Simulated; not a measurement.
Relaxation of a periodic cell of 17 atoms, Mg$_{8}$PO$_{8}$ (host MgO, host structure Fm-3m, interstitial P), to a largest force component of 0.03 eV/Å in at most 60 steps.

All numbers below come from DFT PBEsol, scalar-relativistic, plane waves, PAW. Settings: PAW set soft_1, cutoff 420 eV, k mesh 3x3x3, fermi-dirac smearing 0.05 eV, spin collinear.

```xyz
17
Lattice="0.0000 4.1988 4.1988 4.1988 0.0000 4.1988 4.1988 4.1988 0.0000" Properties=species:S:1:pos:R:3
Mg 0.000 0.000 0.000
O 2.099 2.099 2.099
Mg 2.099 2.099 0.000
O 4.199 4.199 2.099
Mg 2.099 0.000 2.099
O 4.199 2.099 4.199
Mg 4.199 2.099 2.099
O 6.298 4.199 4.199
Mg 0.000 2.099 2.099
O 2.099 4.199 4.199
Mg 2.099 4.199 2.099
O 4.199 6.298 4.199
Mg 2.099 2.099 4.199
O 4.199 4.199 6.298
Mg 4.199 4.199 4.199
O 6.298 6.298 6.298
P 5.318 5.262 7.326
```

**Question.** Where does it end, and by what steps?

**Answer.** The run converged. Limits of this set-up: coarse k mesh, PAW files made for another functional, a small cell, in which the defect meets its images, a typed lattice constant that wasn't relaxed here. After 10 steps the energy has fallen by 15.800 eV; P17 moved furthest, 0.92 Å. The start is strongly strained (largest force component 10 eV/Å), so its close contacts needn't be bonds. Parted: O6–P17 (1.86 → 2.79 Å), O14–P17 (1.85 → 2.68 Å). Joined: Mg9–P17 (3.41 → 2.43 Å), Mg15–P17 (3.43 → 2.43 Å).

| step | energy less start (eV) | largest force component (eV/Å) | accepted |
| --- | --- | --- | --- |
| 0 | 0.0000 | 9.855 | yes |
| 1 | -8.1862 | 3.720 | yes |
| 2 | -12.1449 | 6.111 | yes |
| 3 | -13.5252 | 3.822 | yes |
| 4 | -14.5519 | 2.390 | yes |
| 5 | -14.9840 | 0.564 | yes |
| 6 | -15.2307 | 1.128 | yes |
| 7 | -15.4773 | 0.971 | yes |
| 8 | -15.7178 | 0.577 | yes |
| 9 | -15.7945 | 0.262 | yes |
| 10 | -15.8001 | 0.022 | yes |

```xyz
17
Lattice="0.0000 4.1988 4.1988 4.1988 0.0000 4.1988 4.1988 4.1988 0.0000" Properties=species:S:1:pos:R:3
Mg 0.056 0.000 -0.115
O 2.042 2.053 2.145
Mg 1.498 2.474 0.374
O 4.365 4.152 2.052
Mg 2.082 0.031 2.129
O 3.917 2.146 4.245
Mg 4.254 1.986 2.098
O 6.240 4.246 4.151
Mg -0.171 2.100 2.212
O 2.042 3.993 4.405
Mg 2.584 3.826 1.724
O 4.214 6.363 4.262
Mg 2.002 2.070 4.167
O 4.069 4.135 6.233
Mg 4.028 4.313 4.198
O 6.240 6.507 6.089
P 6.241 5.250 7.346
```

Whether the end is a true minimum wasn't checked by a vibrational analysis.

Time of the run: 4.4 min on 4 threads of Arm Neoverse V1, on a shared host, peak memory 0.73 GiB.
